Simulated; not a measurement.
# Cl2GeH4Si: single points with varied inputs

How do the results and run time of Cl2GeH4Si respond when the settings are drawn wide?

The runs use an electronic-structure code, Gaussian basis; the settings change from run to run.

## (1) The molecule

The structure was relaxed beforehand with PBE0-D4 in a triple-zeta def2 set.

8 atoms, charge 0, spin multiplicity 1.

Atoms are counted from 1 here; the program's logs count them from 0.

Bond lengths: Cl1–Si2 2.052 Å, Si2–Cl3 2.052 Å, Si2–Ge4 2.375 Å, Si2–H5 1.480 Å, Ge4–H6 1.536 Å, Ge4–H7 1.534 Å, Ge4–H8 1.536 Å. Angles: Cl1–Si2–Cl3 109.1°, Cl1–Si2–Ge4 109.3°, Cl1–Si2–H5 107.2°, Cl3–Si2–Ge4 109.3°, Cl3–Si2–H5 107.2°, Ge4–Si2–H5 114.7°, Si2–Ge4–H6 109.6°, Si2–Ge4–H7 108.8°, Si2–Ge4–H8 109.6°, H6–Ge4–H7 109.7°, H6–Ge4–H8 109.5°, H7–Ge4–H8 109.7°.

## (2) wB97M-V/x2c-TZVPPall

Options: charge -1, multiplicity 2, restricted open-shell orbitals, atoms shaken by 0.08 Å, the search for lower states set to off.

Input file in.yaml:

```yaml
crystal:
  periodic: [false, false, false]
  atoms:
    - {symbol: Cl, position_ang: [1.497898, -1.982065, 0.700492]}
    - {symbol: Si, position_ang: [1.199055, 0.039487, 0.260713]}
    - {symbol: Cl, position_ang: [2.262417, 0.704758, -1.351860]}
    - {symbol: Ge, position_ang: [-1.332373, 0.172515, -0.423316]}
    - {symbol: H, position_ang: [1.347018, 0.827186, 1.470612]}
    - {symbol: H, position_ang: [-1.568975, 1.489542, -0.606690]}
    - {symbol: H, position_ang: [-1.397666, -0.789423, -1.216931]}
    - {symbol: H, position_ang: [-2.029255, -0.334184, 0.988220]}
basis:
  gaussian: {orbitals: x2c-TZVPPall}
total_charge: -1
magnetization: {spin_polarized: false, initial_magnetization: 1}
hamiltonian: {xc: {name: wB97M-V}}
scf: {lower_state_search: off}
output: {forces: true}
```

Started as:

```sh
$ dft run in.yaml --threads 4 --pin off --events-out ev --progress --plain --max-ram 10444MiB
```

The log of the run:

```text
Functional definition: wB97M-V
  name "wB97M-V"
  cite "Mardirossian & Head-Gordon, J. Chem. Phys. 144, 214110 (2016) doi:10.1063/1.4952647"
  cite "Becke, J. Chem. Phys. 107, 8554 (1997) doi:10.1063/1.475007"
  cite "Vydrov & Van Voorhis, J. Chem. Phys. 133, 244103 (2010) doi:10.1063/1.3521275"
  # Of w^i u^j: cxij and so on, Table III.
  parameter omega = 0.3/bohr
  parameter cx = 0.15
  parameter cx01 = 1.007
  parameter cx10 = 0.259
  parameter css00 = 0.443
  parameter css04 = -1.437
  parameter css10 = -4.535
  parameter css20 = -3.390
  parameter css43 = 4.278
  parameter cos00 = 1.000
  parameter cos10 = 1.358
  parameter cos20 = 2.924
  parameter cos21 = -8.812
  parameter cos60 = -1.390
  parameter cos61 = 9.142
  parameter b = 6.0
  parameter c = 0.01
  gx(w, u) = 1 - cx + cx01*u + cx10*w
  gss(w, u) = css00 + css04*u^4 + css10*w + css20*w^2 + css43*w^4*u^3
  gos(w, u) = cos00 + cos10*w + (cos20 + cos21*u)*w^2 + (cos60 + cos61*u)*w^6
  exchange = spin_sum(e_x_unif_sr(omega)*gx(b97_w, b97_u_x)) + cx*exact_x_sr(omega) + exact_x_lr(omega)
  correlation = spin_sum(e_c_pw_mod_same_spin*gss(b97_w, b97_u_same))
      + integral(e_c_pw_mod_opposite_spin*gos(b97_w_opposite, b97_u_opposite)) + vv10(b, c)
these checks for a lower state are left out or cut short: stability, starts, cluster_reference, orbital_swaps, neighbouring_geometries, increment
1540 factors; their error is unknown
285 factors; integrals over basis functions are off by at most 1.7e-5 eV
mean field evaluation 1: about -90185.3069 eV, gradient 2.3e1 eV
mean field evaluation 2: about -90185.7332 eV, gradient 2.1e1 eV
mean field evaluation 4: about -90186.4473 eV, gradient 5.8e-1 eV
mean field evaluation 8: about -90186.5746 eV, gradient 1.5e-1 eV
mean field evaluation 16: about -90186.5753 eV, gradient 7.2e-3 eV
mean field evaluation 32: about -90186.5753 eV, gradient 2.5e-5 eV
mean field -90186.57529269 eV, -3314.2955113500 hartree, gradient 8.8e-6 eV, S^2 0.750000; 0 other end points of the search recorded, 0 dependent functions left out
the calculation of the forces begins
reference -90186.57534166 eV, -3314.2955131498 hartree; 43, 42 occupied and 187, 188 virtual orbitals, 1540 factors
Total energy: -90186.57534166 eV, -3314.2955131498 hartree
Relativity: scalar
Atom 0 at     1.497898    -1.982065     0.700492 Å, force     0.843343    -1.637795     0.799659 eV/Å
Atom 1 at     1.199055     0.039487     0.260713 Å, force    -3.343425    -0.411265    -0.490910 eV/Å
Atom 2 at     2.262417     0.704758    -1.351860 Å, force     2.159756     1.141051    -1.695344 eV/Å
Atom 3 at    -1.332373     0.172515    -0.423316 Å, force     0.858892     2.064998     8.351514 eV/Å
Atom 4 at     1.347018     0.827186     1.470612 Å, force     0.866883     0.680441     1.120494 eV/Å
Atom 5 at    -1.568975     1.489542    -0.606690 Å, force    -1.086411     3.957947    -0.957387 eV/Å
Atom 6 at    -1.397666    -0.789423    -1.216931 Å, force    -0.609591    -6.345577    -5.864258 eV/Å
Atom 7 at    -2.029255    -0.334184     0.988220 Å, force     0.310553     0.550200    -1.263768 eV/Å
Dipole moment:     0.296101     0.065096    -0.175849 e Å
Checks for a lower state left out: stability, starts, cluster_reference, orbital_swaps, neighbouring_geometries, increment
```

Wall time 18 s (4 threads of Intel Xeon at 2.80GHz, shared host); peak memory 1 GiB.

Largest force 8.662 eV/Å.

## (3) wB97X-V/ANO-RCC-VTZP

Set apart from the defaults: charge +1, multiplicity 2, coordinates scaled by 1.25, a point charge of 2.00 e beside it.

Input file in.yaml:

```yaml
crystal:
  periodic: [false, false, false]
  atoms:
    - {symbol: Cl, position_ang: [1.906458, -2.480540, 1.022968]}
    - {symbol: Si, position_ang: [1.368724, -0.049593, 0.407572]}
    - {symbol: Cl, position_ang: [2.803222, 0.646263, -1.601342]}
    - {symbol: Ge, position_ang: [-1.502414, 0.168882, -0.316128]}
    - {symbol: H, position_ang: [1.886506, 1.003042, 1.838729]}
    - {symbol: H, position_ang: [-1.908492, 1.983078, -0.794261]}
    - {symbol: H, position_ang: [-1.852736, -0.986021, -1.806116]}
    - {symbol: H, position_ang: [-2.586019, -0.356487, 1.178700]}
basis:
  gaussian: {orbitals: ANO-RCC-VTZP, point_charges: [{charge: 2.00, position_ang: [7.245, -0.884, 0.933]}]}
total_charge: 1
magnetization: {spin_polarized: true, initial_magnetization: 1}
hamiltonian: {xc: {name: wB97X-V}}
output: {forces: true}
```

Same command.

The log of the run:

```text
Functional definition: wB97X-V
  name "wB97X-V"
  cite "Mardirossian & Head-Gordon, Phys. Chem. Chem. Phys. 16, 9904 (2014) doi:10.1039/C3CP54374A"
  cite "Becke, J. Chem. Phys. 107, 8554 (1997) doi:10.1063/1.475007"
  cite "Vydrov & Van Voorhis, J. Chem. Phys. 133, 244103 (2010) doi:10.1063/1.3521275"
  parameter omega = 0.3/bohr
  parameter cx = 0.167
  parameter cx1 = 0.603
  parameter cx2 = 1.194
  parameter css0 = 0.556
  parameter css1 = -0.257
  parameter cos0 = 1.219
  parameter cos1 = -1.850
  parameter b = 6.0
  parameter c = 0.01
  exchange = spin_sum(e_x_unif_sr(omega)*poly(b97_u_x, 1 - cx, cx1, cx2)) + cx*exact_x_sr(omega) + exact_x_lr(omega)
  correlation = spin_sum(e_c_pw_same_spin*poly(b97_u_same, css0, css1))
      + integral(e_c_pw_opposite_spin*poly(b97_u_opposite, cos0, cos1)) + vv10(b, c)
1734 factors; their error is unknown
391 factors; integrals over basis functions are off by at most 3.6e-5 eV
mean field evaluation 1: about -90158.2016 eV, gradient 3.1e1 eV
mean field evaluation 2: about -90136.4554 eV, gradient 6.5e1 eV
mean field evaluation 4: about -90167.0265 eV, gradient 3.0e0 eV
mean field evaluation 8: about -90167.2022 eV, gradient 2.6e-1 eV
mean field evaluation 16: about -90167.4568 eV, gradient 4.2e-2 eV
mean field evaluation 32: about -90168.2043 eV, gradient 1.6e-1 eV
mean field -90168.20493719 eV, -3313.6204132372 hartree, gradient 2.8e-5 eV, S^2 0.768314; 6 other end points of the search recorded, 0 dependent functions left out
the calculation of the forces begins
reference -90168.20493359 eV, -3313.6204131049 hartree; 42, 41 occupied and 159, 160 virtual orbitals, 1734 factors
Total energy: -90168.20493359 eV, -3313.6204131049 hartree
Relativity: scalar
Atom 0 at     1.906458    -2.480540     1.022968 Å, force    -0.824038     3.714135    -1.016851 eV/Å
Atom 1 at     1.368724    -0.049593     0.407572 Å, force     3.485398    -0.785324     0.346785 eV/Å
Atom 2 at     2.803222     0.646263    -1.601342 Å, force    -2.145825    -1.118820     3.036770 eV/Å
Atom 3 at    -1.502414     0.168882    -0.316128 Å, force    -4.367379     0.223827    -1.202010 eV/Å
Atom 4 at     1.886506     1.003042     1.838729 Å, force    -0.998263    -1.645783    -2.311483 eV/Å
Atom 5 at    -1.908492     1.983078    -0.794261 Å, force     1.212903    -2.730605     0.867027 eV/Å
Atom 6 at    -1.852736    -0.986021    -1.806116 Å, force     1.106744     1.688163     2.381514 eV/Å
Atom 7 at    -2.586019    -0.356487     1.178700 Å, force     2.216342     0.738640    -2.065119 eV/Å
Dipole moment:    -1.963245     0.703776     0.271406 e Å
```

Wall time 88 s (4 threads of Intel Xeon at 2.80GHz, shared host); peak memory 2 GiB.

Largest force 4.535 eV/Å, ⟨S²⟩ 0.768.

## (4) B2PLYP/6-31G

Input file in.yaml:

```yaml
crystal:
  periodic: [false, false, false]
  atoms:
    - {symbol: Cl, position_ang: [1.525166, -1.984432, 0.818375]}
    - {symbol: Si, position_ang: [1.094980, -0.039675, 0.326058]}
    - {symbol: Cl, position_ang: [2.242578, 0.517010, -1.281073]}
    - {symbol: Ge, position_ang: [-1.201931, 0.135106, -0.252902]}
    - {symbol: H, position_ang: [1.509205, 0.802434, 1.470983]}
    - {symbol: H, position_ang: [-1.526794, 1.586463, -0.635409]}
    - {symbol: H, position_ang: [-1.482189, -0.788817, -1.444893]}
    - {symbol: H, position_ang: [-2.068816, -0.285189, 0.942960]}
basis:
  gaussian: {orbitals: 6-31G}
hamiltonian: {xc: {name: B2PLYP}}
output: {forces: true}
```

Same command.

The log of the run:

```text
Functional definition: B2PLYP
  name "B2PLYP"
  cite "Grimme, J. Chem. Phys. 124, 034108 (2006) doi:10.1063/1.2148954"
  cite "Becke, Phys. Rev. A 38, 3098 (1988) doi:10.1103/PhysRevA.38.3098"
  cite "Lee, Yang & Parr, Phys. Rev. B 37, 785 (1988) doi:10.1103/PhysRevB.37.785"
  parameter a = 0.53
  parameter c = 0.27
  exchange = (1 - a)*b88_x + a*exact_x
  correlation = (1 - c)*lyp_c + c*(mp2_os + mp2_ss)
798 factors; integrals over basis functions are off by at most 4.4e-4 eV
mean field evaluation 1: about -89466.9810 eV, gradient 1.6e1 eV
mean field evaluation 2: about -89467.0995 eV, gradient 1.6e1 eV
mean field evaluation 4: about -89467.9617 eV, gradient 7.7e-1 eV
mean field evaluation 8: about -89467.9661 eV, gradient 1.5e-2 eV
mean field -89467.96612944 eV, -3287.8871116914 hartree, gradient 9.6e-6 eV, S^2 0.000000; 0 other end points of the search recorded, 0 dependent functions left out
24 core orbitals not correlated: weight in the atoms' cores, before any rotation towards them, 1.000 or more for the frozen orbitals, at most 0.000 for the correlated occupied ones
reference -89467.96630721 eV, -3287.8871182243 hartree; 18, 18 occupied and 34, 34 virtual orbitals, 798 factors
second order -11.29852644 eV of doubles, -0.00000000 eV of singles
the calculation of the forces begins
mean field evaluation 16: about -89467.8279 eV, gradient 5.7e-1 eV
Total energy: -89471.01690935 eV, -3287.9992257852 hartree
Atom 0 at     1.525166    -1.984432     0.818375 Å, force     0.590193    -2.634152     0.738558 eV/Å
Atom 1 at     1.094980    -0.039675     0.326058 Å, force    -1.895993     1.608909     1.268019 eV/Å
Atom 2 at     2.242578     0.517010    -1.281073 Å, force     1.581224     0.818428    -2.158963 eV/Å
Atom 3 at    -1.201931     0.135106    -0.252902 Å, force    -0.444836     0.058851    -0.083174 eV/Å
Atom 4 at     1.509205     0.802434     1.470983 Å, force     0.081176     0.150212     0.206725 eV/Å
Atom 5 at    -1.526794     1.586463    -0.635409 Å, force     0.033372     0.038088     0.001263 eV/Å
Atom 6 at    -1.482189    -0.788817    -1.444893 Å, force     0.035948    -0.025721    -0.017890 eV/Å
Atom 7 at    -2.068816    -0.285189     0.942960 Å, force     0.018916    -0.014615     0.045461 eV/Å
Dipole moment:    -0.479029     0.301866     0.196321 e Å
```

Wall time 2.9 s (4 threads of Intel Xeon at 2.80GHz, shared host).

Largest force 2.799 eV/Å, dipole 2.88 D.

## (5) HSE06/aug-cc-pVDZ

This run has D3(BJ) with three-body dispersion, relativity set to scalar.

in.yaml, as its differences from that of step 4:

```diff
@@ -12,4 +12,4 @@
 basis:
-  gaussian: {orbitals: 6-31G}
-hamiltonian: {xc: {name: B2PLYP}}
+  gaussian: {orbitals: aug-cc-pVDZ}
+hamiltonian: {xc: {name: HSE06}, dispersion: d3bjatm, pseudopotentials: {relativity: scalar}}
 output: {forces: true}
```

The command is unchanged.

The log of the run:

```text
Functional definition: HSE06
  name "HSE06"
  cite "Heyd, Scuseria & Ernzerhof, J. Chem. Phys. 118, 8207 (2003) doi:10.1063/1.1564060"
  cite "Krukau, Vydrov, Izmaylov & Scuseria, J. Chem. Phys. 125, 224106 (2006) doi:10.1063/1.2404663"
  cite "Heyd & Scuseria, J. Chem. Phys. 120, 7274 (2004) doi:10.1063/1.1668634"
  cite "Ernzerhof & Perdew, J. Chem. Phys. 109, 3313 (1998) doi:10.1063/1.476928"
  cite "Perdew, Burke & Ernzerhof, Phys. Rev. Lett. 77, 3865 (1996) doi:10.1103/PhysRevLett.77.3865"
  parent pbe
  parameter a = 0.25
  parameter omega = 0.11/bohr
  # The whole range is PBE's own exchange, as in plane waves. The composition of these papers is wPBEh.
  exchange = pbe_x - a*pbe_x_sr(omega) + a*exact_x_sr(omega)
  correlation = pbe_c
1554 factors; integrals over basis functions are off by at most 6.1e-4 eV
191 factors; integrals over basis functions are off by at most 8.4e-7 eV
mean field evaluation 1: about -90036.5748 eV, gradient 1.4e1 eV
mean field evaluation 2: about -90037.0561 eV, gradient 8.7e0 eV
mean field evaluation 4: about -90037.2726 eV, gradient 7.3e-1 eV
mean field evaluation 8: about -90037.3117 eV, gradient 5.4e-2 eV
mean field evaluation 16: about -90037.3117 eV, gradient 5.2e-5 eV
mean field -90037.31169504 eV, -3308.8101753108 hartree, gradient 5.2e-5 eV, S^2 0.000000; 0 other end points of the search recorded, 0 dependent functions left out
the calculation of the forces begins
reference -90037.31176793 eV, -3308.8101779895 hartree; 42, 42 occupied and 111, 111 virtual orbitals, 1554 factors
Total energy: -90037.50521966 eV, -3308.8172872094 hartree
Relativity: scalar
Atom 0 at     1.525166    -1.984432     0.818375 Å, force     0.137233    -0.579104     0.148097 eV/Å
Atom 1 at     1.094980    -0.039675     0.326058 Å, force    -0.594281     0.312980     0.168712 eV/Å
Atom 2 at     2.242578     0.517010    -1.281073 Å, force     0.350920     0.163829    -0.475295 eV/Å
Atom 3 at    -1.201931     0.135106    -0.252902 Å, force    -0.027002    -0.003369    -0.013913 eV/Å
Atom 4 at     1.509205     0.802434     1.470983 Å, force     0.069152     0.107794     0.152158 eV/Å
Atom 5 at    -1.526794     1.586463    -0.635409 Å, force     0.018253    -0.034242     0.011792 eV/Å
Atom 6 at    -1.482189    -0.788817    -1.444893 Å, force     0.014302     0.023483     0.032908 eV/Å
Atom 7 at    -2.068816    -0.285189     0.942960 Å, force     0.031424     0.008628    -0.024459 eV/Å
Dipole moment:    -0.269077     0.165069     0.105009 e Å
```

Run time: 4.7 s. Hardware: 4 threads of Intel Xeon at 2.80GHz, shared host; peak memory 0.55 GiB.

Largest force 0.693 eV/Å, dipole 1.60 D.

## (6) revPBE/def2-TZVPD

Options: charge +1, multiplicity 2, restricted open-shell orbitals, a grid of angular degree 23, a point charge of 2.00 e beside it.

in.yaml, as its differences from that of step 5:

```diff
@@ -12,4 +12,5 @@
 basis:
-  gaussian: {orbitals: aug-cc-pVDZ}
-hamiltonian: {xc: {name: HSE06}, dispersion: d3bjatm, pseudopotentials: {relativity: scalar}}
-output: {forces: true}
+  gaussian: {orbitals: def2-TZVPD, final_grid: {core_spheres: 8, valence_spheres: 7, degree: 23}, point_charges: [{charge: 2.00, position_ang: [5.275, -0.205, 0.289]}]}
+total_charge: 1
+magnetization: {spin_polarized: false, initial_magnetization: 1}
+hamiltonian: {xc: {name: revPBE}}
```

Launched as before.

The log of the run:

```text
Functional definition: revPBE
  name "revPBE"
  cite "Zhang & Yang, Phys. Rev. Lett. 80, 890 (1998) doi:10.1103/PhysRevLett.80.890"
  cite "Perdew, Burke & Ernzerhof, Phys. Rev. Lett. 77, 3865 (1996) doi:10.1103/PhysRevLett.77.3865"
  parameter kappa = 1.245
  parameter beta = 0.06672455060314922
  exchange = pbe_x(kappa = kappa, mu = beta*pi^2/3)
  correlation = pbe_c(beta = beta)
1412 factors; their error is unknown
mean field evaluation 1: about -89477.8196 eV, gradient 4.8e1 eV
mean field evaluation 2: about -89442.2283 eV, gradient 1.0e2 eV
mean field evaluation 4: about -89485.0472 eV, gradient 7.0e0 eV
mean field evaluation 8: about -89485.2089 eV, gradient 2.8e0 eV
mean field evaluation 16: about -89485.2361 eV, gradient 1.2e-1 eV
mean field evaluation 32: about -89483.0331 eV, gradient 1.4e1 eV
mean field evaluation 64: about -89485.2020 eV, gradient 2.1e0 eV
mean field evaluation 96: about -89471.6192 eV, gradient 4.6e1 eV
mean field evaluation 128: about -89483.6526 eV, gradient 5.0e0 eV
mean field -89485.23617506 eV, -3288.5217741620 hartree, gradient 2.3e-5 eV, S^2 0.750000; 12 other end points of the search recorded, 0 dependent functions left out
reference -89485.23628211 eV, -3288.5217780957 hartree; 42, 41 occupied and 183, 184 virtual orbitals, 1412 factors
Total energy: -89485.23628211 eV, -3288.5217780957 hartree
```

It took 14 s on 4 threads of Intel Xeon at 2.80GHz, shared host; peak memory 0.53 GiB.

## (7) wB97/def2-TZVPP

Options: relativity set to scalar.

in.yaml, as its differences from that of step 6:

```diff
@@ -12,5 +12,4 @@
 basis:
-  gaussian: {orbitals: def2-TZVPD, final_grid: {core_spheres: 8, valence_spheres: 7, degree: 23}, point_charges: [{charge: 2.00, position_ang: [5.275, -0.205, 0.289]}]}
-total_charge: 1
-magnetization: {spin_polarized: false, initial_magnetization: 1}
-hamiltonian: {xc: {name: revPBE}}
+  gaussian: {orbitals: def2-TZVPP}
+hamiltonian: {xc: {name: wB97}, pseudopotentials: {relativity: scalar}}
+output: {forces: true}
```

The command is unchanged.

The log of the run:

```text
Functional definition: wB97
  name "wB97"
  cite "Chai & Head-Gordon, J. Chem. Phys. 128, 084106 (2008) doi:10.1063/1.2834918"
  cite "Becke, J. Chem. Phys. 107, 8554 (1997) doi:10.1063/1.475007"
  parameter omega = 0.4/bohr
  parameter cx1 = 1.13116
  parameter cx2 = -2.74915
  parameter cx3 = 12.0900
  parameter cx4 = -5.71642
  parameter css1 = -2.55352
  parameter css2 = 11.8926
  parameter css3 = -26.9452
  parameter css4 = 17.0927
  parameter cos1 = 3.99051
  parameter cos2 = -17.0066
  parameter cos3 = 1.07292
  parameter cos4 = 8.88211
  # The coefficients of nought are those of the uniform gas.
  exchange = spin_sum(e_x_unif_sr(omega)*poly(b97_u_x, 1, cx1, cx2, cx3, cx4)) + exact_x_lr(omega)
  correlation = spin_sum(e_c_pw_same_spin*poly(b97_u_same, 1, css1, css2, css3, css4))
      + integral(e_c_pw_opposite_spin*poly(b97_u_opposite, 1, cos1, cos2, cos3, cos4))
1470 factors; their error is unknown
386 factors; integrals over basis functions are off by at most 3.2e-5 eV
mean field evaluation 1: about -90063.1259 eV, gradient 2.4e1 eV
mean field evaluation 2: about -90063.7469 eV, gradient 2.2e1 eV
mean field evaluation 4: about -90064.2425 eV, gradient 1.4e0 eV
mean field evaluation 8: about -90064.2049 eV, gradient 1.4e-1 eV
mean field evaluation 16: about -90064.2049 eV, gradient 9.2e-6 eV
mean field -90064.20489404 eV, -3309.7984821453 hartree, gradient 1.0e-5 eV, S^2 0.000000; 0 other end points of the search recorded, 0 dependent functions left out
the calculation of the forces begins
reference -90064.20488297 eV, -3309.7984817386 hartree; 42, 42 occupied and 188, 188 virtual orbitals, 1470 factors
Total energy: -90064.20488297 eV, -3309.7984817386 hartree
Relativity: scalar
Atom 0 at     1.525166    -1.984432     0.818375 Å, force    -0.037800     0.154966    -0.053235 eV/Å
Atom 1 at     1.094980    -0.039675     0.326058 Å, force    -0.051242     0.009235    -0.007690 eV/Å
Atom 2 at     2.242578     0.517010    -1.281073 Å, force    -0.097880    -0.056781     0.124545 eV/Å
Atom 3 at    -1.201931     0.135106    -0.252902 Å, force    -0.114326     0.004176    -0.035226 eV/Å
Atom 4 at     1.509205     0.802434     1.470983 Å, force    -0.048524    -0.085002    -0.117766 eV/Å
Atom 5 at    -1.526794     1.586463    -0.635409 Å, force     0.079462    -0.323051     0.086211 eV/Å
Atom 6 at    -1.482189    -0.788817    -1.444893 Å, force     0.069915     0.204703     0.266963 eV/Å
Atom 7 at    -2.068816    -0.285189     0.942960 Å, force     0.200396     0.091755    -0.263802 eV/Å
Dipole moment:    -0.250430     0.158603     0.103756 e Å
```

Run time: 6.5 s. Hardware: 4 threads of Intel Xeon at 2.80GHz, shared host; peak memory 0.55 GiB.

Largest force 0.344 eV/Å, dipole 1.51 D.

(Continued in part 2 of 2.)
